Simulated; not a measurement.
**Te2Mo: O on a Te site**

What does O on a Te site do to the electrons of Te2Mo (P6_3/mmc host)? The defect is relaxed in a supercell and its densities are compared with the perfect crystal's.

Program: an electronic-structure code. Level of theory: DFT PBE, scalar-relativistic, plane waves, PAW. These are calculated values, not measurements.

### Step 1. The starting structure

It takes space group P6_3/mmc (No. 194, hexagonal). The conventional cell has a = 3.518 Å, b = 3.518 Å, c = 13.974 Å, α = 90.00°, β = 90.00°, γ = 120.00°. Around Te (site symmetry 3m) lie 3 Mo at 2.72 Å. Mo (site symmetry -6m2) has 6 Te at 2.72 Å in its first shell of neighbours.

As a file:

```cif
data_structure
_symmetry_space_group_name_H-M 'P 1'
_symmetry_Int_Tables_number 1
_cell_length_a 10.5546
_cell_length_b 10.5546
_cell_length_c 13.9736
_cell_angle_alpha 90.000
_cell_angle_beta 90.000
_cell_angle_gamma 120.000
_cell_volume 1348.10
loop_
_atom_site_label
_atom_site_type_symbol
_atom_site_fract_x
_atom_site_fract_y
_atom_site_fract_z
_atom_site_occupancy
Te1 Te 0.11111 0.22222 0.62100 1
Te2 Te 0.11111 0.55556 0.62100 1
Te3 Te 0.11111 0.88889 0.62100 1
Te4 Te 0.44444 0.22222 0.62100 1
Te5 Te 0.44444 0.55556 0.62100 1
Te6 Te 0.44444 0.88889 0.62100 1
Te7 Te 0.77778 0.22222 0.62100 1
Te8 Te 0.77778 0.55556 0.62100 1
Te9 Te 0.77778 0.88889 0.62100 1
Te10 Te 0.22222 0.11111 0.12100 1
Te11 Te 0.22222 0.44444 0.12100 1
Te12 Te 0.22222 0.77778 0.12100 1
Te13 Te 0.55556 0.11111 0.12100 1
Te14 Te 0.55556 0.44444 0.12100 1
Te15 Te 0.55556 0.77778 0.12100 1
Te16 Te 0.88889 0.11111 0.12100 1
Te17 Te 0.88889 0.44444 0.12100 1
Te18 Te 0.88889 0.77778 0.12100 1
Te19 Te 0.11111 0.22222 0.87900 1
Te20 Te 0.11111 0.55556 0.87900 1
Te21 Te 0.11111 0.88889 0.87900 1
Te22 Te 0.44444 0.22222 0.87900 1
Te23 Te 0.44444 0.55556 0.87900 1
Te24 Te 0.44444 0.88889 0.87900 1
Te25 Te 0.77778 0.22222 0.87900 1
Te26 Te 0.77778 0.55556 0.87900 1
Te27 Te 0.77778 0.88889 0.87900 1
Te28 Te 0.22222 0.11111 0.37900 1
Te29 Te 0.22222 0.44444 0.37900 1
Te30 Te 0.22222 0.77778 0.37900 1
Te31 Te 0.55556 0.11111 0.37900 1
Te32 Te 0.55556 0.44444 0.37900 1
Te33 Te 0.55556 0.77778 0.37900 1
Te34 Te 0.88889 0.11111 0.37900 1
Te35 Te 0.88889 0.44444 0.37900 1
Te36 Te 0.88889 0.77778 0.37900 1
Mo1 Mo 0.11111 0.22222 0.25000 1
Mo2 Mo 0.11111 0.55556 0.25000 1
Mo3 Mo 0.11111 0.88889 0.25000 1
Mo4 Mo 0.44444 0.22222 0.25000 1
Mo5 Mo 0.44444 0.55556 0.25000 1
Mo6 Mo 0.44444 0.88889 0.25000 1
Mo7 Mo 0.77778 0.22222 0.25000 1
Mo8 Mo 0.77778 0.55556 0.25000 1
Mo9 Mo 0.77778 0.88889 0.25000 1
Mo10 Mo 0.22222 0.11111 0.75000 1
Mo11 Mo 0.22222 0.44444 0.75000 1
Mo12 Mo 0.22222 0.77778 0.75000 1
Mo13 Mo 0.55556 0.11111 0.75000 1
Mo14 Mo 0.55556 0.44444 0.75000 1
Mo15 Mo 0.55556 0.77778 0.75000 1
Mo16 Mo 0.88889 0.11111 0.75000 1
Mo17 Mo 0.88889 0.44444 0.75000 1
Mo18 Mo 0.88889 0.77778 0.75000 1
```

The runs take a perfect supercell of 54 atoms; the defect goes to fractional position (0.111, 0.222, 0.621).

### Step 2. The perfect supercell

File input.yaml:

```yaml
crystal:
  lattice:
    - [10.5546, 0.0, 0.0]
    - [-5.2773, 9.140552, 0.0]
    - [0.0, 0.0, 13.9736]
  atoms:
    - { symbol: Te, position: [0.111111, 0.222222, 0.621] }
    - { symbol: Te, position: [0.111111, 0.555556, 0.621] }
    - { symbol: Te, position: [0.111111, 0.888889, 0.621] }
    - { symbol: Te, position: [0.444444, 0.222222, 0.621] }
    - { symbol: Te, position: [0.444444, 0.555556, 0.621] }
    - { symbol: Te, position: [0.444444, 0.888889, 0.621] }
    - { symbol: Te, position: [0.777778, 0.222222, 0.621] }
    - { symbol: Te, position: [0.777778, 0.555556, 0.621] }
    - { symbol: Te, position: [0.777778, 0.888889, 0.621] }
    - { symbol: Te, position: [0.222222, 0.111111, 0.121] }
    - { symbol: Te, position: [0.222222, 0.444444, 0.121] }
    - { symbol: Te, position: [0.222222, 0.777778, 0.121] }
    - { symbol: Te, position: [0.555556, 0.111111, 0.121] }
    - { symbol: Te, position: [0.555556, 0.444444, 0.121] }
    - { symbol: Te, position: [0.555556, 0.777778, 0.121] }
    - { symbol: Te, position: [0.888889, 0.111111, 0.121] }
    - { symbol: Te, position: [0.888889, 0.444444, 0.121] }
    - { symbol: Te, position: [0.888889, 0.777778, 0.121] }
    - { symbol: Te, position: [0.111111, 0.222222, 0.879] }
    - { symbol: Te, position: [0.111111, 0.555556, 0.879] }
    - { symbol: Te, position: [0.111111, 0.888889, 0.879] }
    - { symbol: Te, position: [0.444444, 0.222222, 0.879] }
    - { symbol: Te, position: [0.444444, 0.555556, 0.879] }
    - { symbol: Te, position: [0.444444, 0.888889, 0.879] }
    - { symbol: Te, position: [0.777778, 0.222222, 0.879] }
    - { symbol: Te, position: [0.777778, 0.555556, 0.879] }
    - { symbol: Te, position: [0.777778, 0.888889, 0.879] }
    - { symbol: Te, position: [0.222222, 0.111111, 0.379] }
    - { symbol: Te, position: [0.222222, 0.444444, 0.379] }
    - { symbol: Te, position: [0.222222, 0.777778, 0.379] }
    - { symbol: Te, position: [0.555556, 0.111111, 0.379] }
    - { symbol: Te, position: [0.555556, 0.444444, 0.379] }
    - { symbol: Te, position: [0.555556, 0.777778, 0.379] }
    - { symbol: Te, position: [0.888889, 0.111111, 0.379] }
    - { symbol: Te, position: [0.888889, 0.444444, 0.379] }
    - { symbol: Te, position: [0.888889, 0.777778, 0.379] }
    - { symbol: Mo, position: [0.111111, 0.222222, 0.25] }
    - { symbol: Mo, position: [0.111111, 0.555556, 0.25] }
    - { symbol: Mo, position: [0.111111, 0.888889, 0.25] }
    - { symbol: Mo, position: [0.444444, 0.222222, 0.25] }
    - { symbol: Mo, position: [0.444444, 0.555556, 0.25] }
    - { symbol: Mo, position: [0.444444, 0.888889, 0.25] }
    - { symbol: Mo, position: [0.777778, 0.222222, 0.25] }
    - { symbol: Mo, position: [0.777778, 0.555556, 0.25] }
    - { symbol: Mo, position: [0.777778, 0.888889, 0.25] }
    - { symbol: Mo, position: [0.222222, 0.111111, 0.75] }
    - { symbol: Mo, position: [0.222222, 0.444444, 0.75] }
    - { symbol: Mo, position: [0.222222, 0.777778, 0.75] }
    - { symbol: Mo, position: [0.555556, 0.111111, 0.75] }
    - { symbol: Mo, position: [0.555556, 0.444444, 0.75] }
    - { symbol: Mo, position: [0.555556, 0.777778, 0.75] }
    - { symbol: Mo, position: [0.888889, 0.111111, 0.75] }
    - { symbol: Mo, position: [0.888889, 0.444444, 0.75] }
    - { symbol: Mo, position: [0.888889, 0.777778, 0.75] }
basis:
  ecutwfc: 420
  fft_grid_basis: typed
kpoints:
  mp_grid: { grid: [3, 3, 1] }
hamiltonian:
  xc: pbe
  pseudopotentials: { kind: paw }
scf:
  occupations: { method: gaussian, width: 0.05 }
output:
  forces: true
  stress: false
  eigenvalues: true
  bader: false
  write_density: true
  volumetric_format: npy
```

Run with:

```sh
> dft run input.yaml --threads 8 --pin off --max-ram 16384MiB --backend cpu --events-out ev --progress --plain --runs-dir out
```

Log (excerpt; [...] marks lines left out):

```text
Warning: the atoms were moved onto the symmetric positions of the space group found under crystal.symmetry.tolerance 1.0e-5 (fractional; no operation is sought that the atoms, as they stand in a round, miss by more than twice it, and no atom is moved by as much as it), and the run uses [...]
Warning: RAYON_NUM_THREADS=8 ignored (pool sized by the plan → 8); use --threads N
[...]
Pseudopotentials: kind: paw
Pseudopotential: Te, paw, valence charge 16, recommended cutoff 420 eV (normal), Te.paw
Pseudopotential: Mo, paw, valence charge 14, recommended cutoff 420 eV (normal), Mo.paw
Functional definition: PBE
[...]
Crystal: 54 atoms, lattice volume = 1348.101 Å³
Basis set: ecut = 420 eV, 26369 PW (Γ), exchange–correlation on 144×144×192 points (8 copies of the dense FFT grid, shifted against one another)
[...]
k-points: 3 of 9
[...]
SCF iter   1: F=—  HF=-340499.939535 eV  |F-HF|=—  |Δ(HF+E_count)|=         —  Δρ=4.31e-3  dr2=8.65e-2  ethr=1.77e-3  ⟨swp⟩=6.0  Hψ=5390  notcnv=0  defer=6
[...]
SCF iter   8: F=-340500.051500 eV  HF=-340500.051500 eV  |F-HF|=6.52e-9  |Δ(HF+E_count)|=   1.22e-7  Δρ=9.01e-7  dr2=1.59e-8  ethr=1.21e-11  ⟨swp⟩=9.3  Hψ=5821  notcnv=0
[...]
SCF converged after 8 iterations
Free energy (F): -340500.051500 eV
[...]
E sigma→0 (E₀):  -340500.051500 eV
Fermi energy:    12.868843 eV
[...]
--- Forces (eV/Å), atoms counted from 1 ---
  atom   1  Te    -0.00000000     0.00000000    -0.13576879
  atom   2  Te    -0.00000000     0.00000000    -0.13576879
  atom   3  Te    -0.00000000     0.00000000    -0.13576879
  atom   4  Te    -0.00000000     0.00000000    -0.13576879
  atom   5  Te    -0.00000000     0.00000000    -0.13576879
  atom   6  Te     0.00000000     0.00000000    -0.13576879
  atom   7  Te    -0.00000000     0.00000000    -0.13576879
  atom   8  Te    -0.00000000     0.00000000    -0.13576879
[...]
--- Band table (eV) ---
[...]
```

Wall time 17 s (8 threads of Intel Xeon Platinum 8259CL at 2.50GHz (Skylake/Cascade Lake), shared host); peak memory 8 GiB.

### Step 3. Relaxing the defect cell

Atoms within 3.2 Å of the site are nudged at random by about 0.03 Å, and the nearest get small starting moments, so that symmetry and spin can break.

Edit input.yaml of step 2 so:

```diff
@@ -6,3 +6,3 @@
   atoms:
-    - { symbol: Te, position: [0.111111, 0.222222, 0.621] }
+    - { symbol: O, position: [0.1103611785, 0.2203299865, 0.6243753621], spin: 0.5 }
     - { symbol: Te, position: [0.111111, 0.555556, 0.621] }
@@ -51,4 +51,4 @@
     - { symbol: Mo, position: [0.777778, 0.888889, 0.25] }
-    - { symbol: Mo, position: [0.222222, 0.111111, 0.75] }
-    - { symbol: Mo, position: [0.222222, 0.444444, 0.75] }
+    - { symbol: Mo, position: [0.2248267056, 0.1128097043, 0.74826656], spin: 0.5 }
+    - { symbol: Mo, position: [0.2298829162, 0.4538143794, 0.7518594386], spin: 0.5 }
     - { symbol: Mo, position: [0.222222, 0.777778, 0.75] }
@@ -57,5 +57,7 @@
     - { symbol: Mo, position: [0.555556, 0.777778, 0.75] }
-    - { symbol: Mo, position: [0.888889, 0.111111, 0.75] }
+    - { symbol: Mo, position: [0.886746104, 0.1071133897, 0.7498507684], spin: 0.5 }
     - { symbol: Mo, position: [0.888889, 0.444444, 0.75] }
     - { symbol: Mo, position: [0.888889, 0.777778, 0.75] }
+magnetization:
+  spin_polarized: true
 basis:
@@ -73,5 +75,10 @@
   stress: false
-  eigenvalues: true
+  eigenvalues: false
   bader: false
-  write_density: true
+  write_density: false
   volumetric_format: npy
+  populations: true
+relax:
+  adjacent_minimum: "off"
+  max_steps: 30
+  f_tol: 0.05
```

Run with:

```sh
> dft run input.yaml --threads 8 --pin off --max-ram 16384MiB --backend cpu --events-out ev --progress --plain --runs-dir out
```

Log:

```text
settings of this run that can trade accuracy for cost: output.eigenvalues: false. Do not mix this run's numbers with those of runs without the same settings; the input reference describes each key
Warning: RAYON_NUM_THREADS=8 ignored (pool sized by the plan → 8); use --threads N
Engine: dft, x86_64-unknown-linux-gnu
Pseudopotentials: kind: paw
Pseudopotential: O, paw, valence charge 6, recommended cutoff 420 eV (normal), O.paw
Pseudopotential: Te, paw, valence charge 16, recommended cutoff 420 eV (normal), Te.paw
Pseudopotential: Mo, paw, valence charge 14, recommended cutoff 420 eV (normal), Mo.paw
Functional definition: PBE
  parameter kappa = 0.804
  parameter beta = 0.06672455060314922
  exchange = pbe_x(kappa = kappa, mu = beta*pi^2/3)
  correlation = pbe_c(beta = beta)
Crystal: 54 atoms, lattice volume = 1348.101 Å³
Basis set: ecut = 420 eV, 26369 PW (Γ), exchange–correlation on 144×144×192 points (8 copies of the dense FFT grid, shifted against one another)
Bands: 492, of which v1, the nominal top of the filled ones, is band 409 counted from 1 (408 counted from 0)
Symmetry: 1 space group operations
Space group: P1 (ITA 1), of the structure as read, at distance tolerance 1.1e-4 Å
Magnetic group: BNS 1.1 (UNI 1), of the structure as read, at distance tolerance 1.1e-4 Å
k-points: 5 of 9 (time reversal used)
Non-local potential: O, projectors of the file, l = 0: 2, l = 1: 2, l = 2: 1
Non-local potential: Te, projectors of the file, l = 0: 2, l = 1: 2, l = 2: 2, l = 3: 2
Non-local potential: Mo, projectors of the file, l = 0: 3, l = 1: 2, l = 2: 2, l = 3: 1
PAW form: soft (Blöchl's): semilocal exchange-correlation on the pseudo side does not see the compensation charge
PAW one-centre angular grid: O, 110 points (default); XC on 64 Gauss nodes
PAW one-centre angular grid: Te, 590 points (default); XC on 64 Gauss nodes
PAW one-centre angular grid: Mo, 590 points (default); XC on 64 Gauss nodes
Initial density: superposition of atomic densities (chi_scale 0.1, normalization cell, long waves kept (reshape's long-wave potential 0.57 eV rms))
Starting moments: Σ|m| = 2 μB on 4 of 54 sites
Initial wavefunctions: pseudopotential atomic-orbital guess
Functional: x = pbe(κ = 0.804, μ = 0.2195149727645171), c = pbe(β = 0.06672455060314922)
SCF iter   1: F=—  HF=-334097.466207 eV  |F-HF|=—  |Δ(HF+E_count)|=         —  Δρ=2.98e-2 (↑2.98e-2 ↓2.62e-2)  dr2=7.72e1  dr2_m=1.09e-1  M=0.000 μB ∫|m|=1.733 μB  β_m=0.30  ethr=3.10e-3  ⟨swp⟩=6.0  Hψ=17900  notcnv=0  defer=9
Mixer restart at iter 1: flushing history
preconditioner: auto → Resta (q_TF=auto, 2.510 Å⁻¹)  ε∞=7.0  [insulator: Δε(μ)=0.309 eV  Ē_g=7.414 eV  σ=0.050 eV  W_gap=1.00  n_scr=340 (ndim 8)  ℏωp=18.2 eV  f_vac=0.013  D(μ)=0.00/eV (n_scr^D=0)  ε∞_Penn≈7.0]
spin=Collinear: Resta preconditioning applied to the charge; magnetization (m = ρ↑ − ρ↓) channel mixes plain (no charge-response kernel on spin).
SCF iter   2: F=—  HF=-334089.076390 eV  |F-HF|=—  |Δ(HF+E_count)|=    8.39e0  Δρ=1.59e-2 (↑1.59e-2 ↓1.37e-2)  dr2=2.69e1  dr2_m=6.97e-2  M=0.000 μB ∫|m|=1.509 μB  β_m=0.44  ethr=3.10e-3  ⟨swp⟩=3.0  Hψ=7419  notcnv=0  defer=740
SCF iter   3: F=—  HF=-334083.698687 eV  |F-HF|=—  |Δ(HF+E_count)|=    5.38e0  Δρ=7.89e-3 (↑7.21e-3 ↓7.89e-3)  dr2=4.70e0  dr2_m=2.93e-2  M=0.000 μB ∫|m|=1.131 μB  β_m=0.54  ethr=3.10e-3  ⟨swp⟩=4.1  Hψ=7534  notcnv=0  defer=738
SCF iter   4: F=—  HF=-334083.821642 eV  |F-HF|=—  |Δ(HF+E_count)|=   1.23e-1  Δρ=4.69e-3 (↑4.25e-3 ↓4.69e-3)  dr2=3.03e0  dr2_m=1.34e-2  M=0.000 μB ∫|m|=0.830 μB  β_m=0.54  ethr=5.75e-4  ⟨swp⟩=4.8  Hψ=7221  notcnv=0  defer=738
SCF iter   5: F=—  HF=-334083.828219 eV  |F-HF|=—  |Δ(HF+E_count)|=   6.58e-3  Δρ=2.95e-3 (↑2.89e-3 ↓2.95e-3)  dr2=1.35e0  dr2_m=5.68e-3  M=0.000 μB ∫|m|=0.637 μB  β_m=0.48  ethr=3.71e-4  ⟨swp⟩=3.7  Hψ=7127  notcnv=0  defer=744
[... 129 lines left out ...]
    - { symbol: Te, position: [0.778790875916504, 0.8921817237773008, 0.8751638361893993] }
    - { symbol: Te, position: [0.22146612098376367, 0.11204838983996197, 0.3790187203896875] }
    - { symbol: Te, position: [0.22149158650792317, 0.44282298094406275, 0.3790140205081995] }
    - { symbol: Te, position: [0.22223392771113007, 0.7778005683760405, 0.3792684237449515] }
    - { symbol: Te, position: [0.5557430036388559, 0.11130692603960528, 0.37927889320467334] }
    - { symbol: Te, position: [0.555371077879907, 0.4443796491702859, 0.3793937432889485] }
    - { symbol: Te, position: [0.5557305276031511, 0.7778164955435468, 0.37924056040299053] }
    - { symbol: Te, position: [0.8907430960795187, 0.11204741753549571, 0.379023787940979] }
    - { symbol: Te, position: [0.8891711143001303, 0.44437044108181234, 0.3794227879234146] }
    - { symbol: Te, position: [0.8891697220086443, 0.7781707444182289, 0.37941173945187023] }
    - { symbol: Mo, position: [0.11123240808128651, 0.22231165260540917, 0.2477409137298728] }
    - { symbol: Mo, position: [0.11113737182378136, 0.5554128952770608, 0.24972609702590023] }
    - { symbol: Mo, position: [0.1111387331226264, 0.8890939153447301, 0.24972905509371596] }
    - { symbol: Mo, position: [0.444430742532686, 0.2223691715219418, 0.2497370824450973] }
    - { symbol: Mo, position: [0.4444109167470657, 0.5554120116885374, 0.2497259186913369] }
    - { symbol: Mo, position: [0.4445583923953167, 0.8889934535035652, 0.24955816190712266] }
    - { symbol: Mo, position: [0.7781211213244261, 0.22238717960808638, 0.24973325184262035] }
    - { symbol: Mo, position: [0.7779172533014416, 0.5556271764913873, 0.2497204951480159] }
    - { symbol: Mo, position: [0.7781451318045014, 0.8891211992126508, 0.2497257357304716] }
    - { symbol: Mo, position: [0.21151404377752633, 0.12253232948219618, 0.7502961219525783] }
    - { symbol: Mo, position: [0.21158775167128252, 0.42251956966498333, 0.7503341243609346] }
    - { symbol: Mo, position: [0.22633503272628588, 0.7798502241242402, 0.7466553418142177] }
    - { symbol: Mo, position: [0.5536092687593025, 0.10712979247989887, 0.7467429170699342] }
    - { symbol: Mo, position: [0.5560574771522748, 0.44477903829343984, 0.7474260018260132] }
    - { symbol: Mo, position: [0.5536401081765812, 0.7798605417627247, 0.7467229372093181] }
    - { symbol: Mo, position: [0.9109962739431723, 0.12209513194674501, 0.7503504449632105] }
    - { symbol: Mo, position: [0.8889041809103719, 0.4446838828848269, 0.7474074051724271] }
    - { symbol: Mo, position: [0.8888303565099496, 0.7776042635319511, 0.7474065528265246] }
--- Löwdin populations: 54 sites ---
  site symbol       q [e]    m [muB]
     0      O      6.5512    -0.0000
     1     Te     15.8981    -0.0000
     2     Te     15.8982    -0.0000
     3     Te     15.8978     0.0000
     4     Te     15.8978     0.0000
     5     Te     15.8537    -0.0000
     6     Te     15.8977    -0.0000
     7     Te     15.8708     0.0000
     8     Te     15.8977    -0.0000
     9     Te     15.8758     0.0000
    10     Te     15.8758     0.0000
    11     Te     15.8800    -0.0000
    12     Te     15.8800    -0.0000
    13     Te     15.8790     0.0000
    14     Te     15.8800    -0.0000
    15     Te     15.8758     0.0000
    16     Te     15.8790     0.0000
    17     Te     15.8790     0.0000
    18     Te     15.9093     0.0000
    19     Te     15.8757     0.0000
    20     Te     15.8758     0.0000
    21     Te     15.8759     0.0000
    22     Te     15.8758     0.0000
    23     Te     15.8573    -0.0000
    24     Te     15.8757    -0.0000
    25     Te     15.8902     0.0000
    26     Te     15.8757    -0.0000
    27     Te     15.8708     0.0000
    28     Te     15.8708     0.0000
    29     Te     15.8754    -0.0000
    30     Te     15.8753    -0.0000
    31     Te     15.8720     0.0000
    32     Te     15.8753    -0.0000
    33     Te     15.8708     0.0000
    34     Te     15.8720     0.0000
    35     Te     15.8720     0.0000
    36     Mo     14.0527    -0.0000
    37     Mo     14.0522    -0.0000
    38     Mo     14.0522    -0.0000
    39     Mo     14.0522    -0.0000
    40     Mo     14.0523    -0.0000
    41     Mo     14.0525     0.0000
    42     Mo     14.0522    -0.0000
    43     Mo     14.0523    -0.0000
    44     Mo     14.0523    -0.0000
    45     Mo     13.8022    -0.0000
    46     Mo     13.8026    -0.0000
    47     Mo     14.0505     0.0000
    48     Mo     14.0510     0.0000
    49     Mo     14.0523    -0.0000
    50     Mo     14.0508     0.0000
    51     Mo     13.8020    -0.0000
    52     Mo     14.0523    -0.0000
    53     Mo     14.0523    -0.0000
  spilling = 0.004254 (of n_electrons = 818.000000)
settings of this run that can trade accuracy for cost: output.eigenvalues: false. Do not mix this run's numbers with those of runs without the same settings; the input reference describes each key
```

Run time: 16 min. Hardware: 8 threads of Intel Xeon Platinum 8259CL at 2.50GHz (Skylake/Cascade Lake), shared host; peak memory 10 GiB.

| step | energy from step 1 (eV) | largest force component (eV/Å) |
| --- | --- | --- |
| 1 | 0.000 | 3.530 |
| 2 | -1.295 | 3.520 |
| 3 | -2.224 | 2.759 |
| 4 | -2.880 | 1.224 |
| 5 | -3.133 | 0.191 |
| 6 | -3.145 | 0.042 |

[end of part 1 of 3]
